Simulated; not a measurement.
## Molecular dynamics of CaZnSiH2O5

The input (input.yaml):

```yaml
accuracy: low
crystal:
  lattice:
    - [2.634637, -8.211365, 0.0]
    - [2.634637, 8.211365, 0.0]
    - [-1.282368, 0.0, 5.434194]
  atoms:
    - { symbol: Ca, position: [0.1241668, 0.20554316, 0.88477187] }
    - { symbol: Ca, position: [0.26127729, 0.08994479, 0.39915349] }
    - { symbol: Zn, position: [0.76733361, 0.23369382, 0.53890344] }
    - { symbol: Zn, position: [0.2624374, 0.70995407, 1.04825925] }
    - { symbol: Si, position: [0.64246191, 0.33782557, 0.99054086] }
    - { symbol: Si, position: [0.34332696, 0.59112176, 0.49406677] }
    - { symbol: H, position: [0.92102544, 0.71561029, 0.77041566] }
    - { symbol: H, position: [0.75286397, 0.86280088, 0.2765308] }
    - { symbol: H, position: [0.70322177, 0.64955596, 0.6242909] }
    - { symbol: H, position: [0.66757236, 0.64132612, 0.07170297] }
    - { symbol: O, position: [0.89455675, 0.77013422, 0.63894206] }
    - { symbol: O, position: [0.83425419, 0.86489601, 0.14654525] }
    - { symbol: O, position: [0.64257218, 0.92413815, 0.59482366] }
    - { symbol: O, position: [0.96257026, 0.63897481, 0.09331147] }
    - { symbol: O, position: [0.57827367, 0.16362451, 0.19793659] }
    - { symbol: O, position: [0.14330641, 0.51597474, 0.66448705] }
    - { symbol: O, position: [0.54734727, 0.19633823, 0.69667605] }
    - { symbol: O, position: [0.25202773, 0.51728239, 0.19058278] }
    - { symbol: O, position: [0.35258826, 0.41317869, 0.55339964] }
    - { symbol: O, position: [0.48035862, 0.37628148, 0.03904403] }
basis:
  ecutwfc: 420.0
kpoints:
  mp_grid: { grid: [2, 2, 2] }
hamiltonian:
  xc: pbesol
scf:
  occupations: { method: fermi_dirac, width: 0.05 }
  lower_state_search: "off"
md:
  timestep: 0.75
  n_steps: 400
  ensemble: nvt_langevin
  temperature: 910.0
  initial_velocities: maxwell_boltzmann
  seed: 933872
  friction: 0.01
```

Command:

```bash
$ dft run input.yaml --threads 1 --pin off --max-ram 3072MiB --backend cpu --events-out ev --progress --plain --runs-dir out
```

It goes on from the last frame of an earlier run, with new velocities.

Output, in part (step lines):

```
md step     0: t =     0.00 fs  T =   864.5 K  F+E_penalty+E_count = -17078.99060417 eV  E_kin = 2.234905 eV  (10 SCF iters)
md step     1: t =     0.75 fs  T =   862.0 K  F+E_penalty+E_count = -17078.95069129 eV  E_kin = 2.228542 eV  (9 SCF iters)
md step     2: t =     1.50 fs  T =   806.4 K  F+E_penalty+E_count = -17078.87488201 eV  E_kin = 2.084629 eV  (9 SCF iters)
md step     3: t =     2.25 fs  T =   736.6 K  F+E_penalty+E_count = -17078.76301199 eV  E_kin = 1.904133 eV  (9 SCF iters)
md step     4: t =     3.00 fs  T =   649.7 K  F+E_penalty+E_count = -17078.64017704 eV  E_kin = 1.679713 eV  (9 SCF iters)
md step     5: t =     3.75 fs  T =   607.5 K  F+E_penalty+E_count = -17078.54396003 eV  E_kin = 1.570452 eV  (7 SCF iters)
md step     6: t =     4.50 fs  T =   599.5 K  F+E_penalty+E_count = -17078.49667047 eV  E_kin = 1.549938 eV  (7 SCF iters)
md step     7: t =     5.25 fs  T =   619.2 K  F+E_penalty+E_count = -17078.47575029 eV  E_kin = 1.600666 eV  (7 SCF iters)
[... lines left out ...]
md step   400: t =   300.00 fs  T =  1073.8 K  F+E_penalty+E_count = -17078.33879936 eV  E_kin = 2.776015 eV  (9 SCF iters)
```

The steps, from the saved trajectory:

| time (fs) | T (K) | potential energy less start (eV) |
| --- | --- | --- |
| 0.0 | 864 | 0.000 |
| 9.8 | 629 | 0.513 |
| 19.5 | 869 | 0.124 |
| 29.2 | 723 | 0.516 |
| 39.0 | 879 | 0.394 |
| 48.8 | 848 | 0.571 |
| 58.5 | 765 | 0.630 |
| 68.2 | 840 | 0.694 |
| 78.0 | 995 | 0.066 |
| 87.8 | 829 | 0.336 |
| 97.5 | 943 | 0.179 |
| 107.2 | 795 | 0.750 |
| 117.0 | 989 | 0.282 |
| 126.8 | 972 | 0.637 |
| 136.5 | 1068 | 0.669 |
| 146.2 | 1156 | 0.960 |
| 156.0 | 1051 | 1.521 |
| 165.8 | 1273 | 0.925 |
| 175.5 | 799 | 1.544 |
| 185.2 | 687 | 1.690 |
| 195.0 | 908 | 1.182 |
| 204.8 | 880 | 1.434 |
| 214.5 | 1112 | 1.181 |
| 224.2 | 1033 | 0.959 |
| 234.0 | 1027 | 1.171 |
| 243.8 | 982 | 1.300 |
| 253.5 | 1112 | 1.276 |
| 263.2 | 961 | 1.495 |
| 273.0 | 1048 | 0.995 |
| 282.8 | 943 | 0.872 |
| 292.5 | 847 | 1.175 |

All steps were run. A run of 0.3 ps of so small a system gives no equilibrium averages. Limits of this set-up: coarse k mesh, low accuracy level.

Mean squared displacements from the first frame to the last, about the centre of mass: Ca 0.08 Å², Zn 0.15 Å², Si 0.07 Å², H 0.28 Å², O 0.25 Å².

Last frame:

```xyz
20
Lattice="2.6346 -8.2114 0.0000 2.6346 8.2114 0.0000 -1.2824 0.0000 5.4342" Properties=species:S:1:pos:R:3
Ca 0.168 0.530 5.423
Ca 0.605 -1.879 2.662
Zn 2.146 -4.741 3.228
Zn 1.552 3.705 5.681
Si 1.596 -2.906 5.855
Si 2.457 1.966 3.197
H 3.893 -1.758 5.104
H 4.835 0.676 2.168
H 3.244 -0.579 4.041
H 4.149 -0.051 0.883
O 4.137 -1.132 4.283
O 4.811 -0.141 1.546
O 4.113 1.608 3.655
O 4.453 -3.006 0.759
O 1.913 -4.068 1.155
O 1.764 3.363 3.747
O 1.590 -3.162 4.196
O 2.521 2.080 1.521
O 1.834 0.576 3.847
O 2.206 -1.453 0.699
```

The run took 15 min on 1 thread of AMD EPYC 9R45 96-Core Processor (Zen 5), with other jobs on the host, peak memory 0.75 GiB.
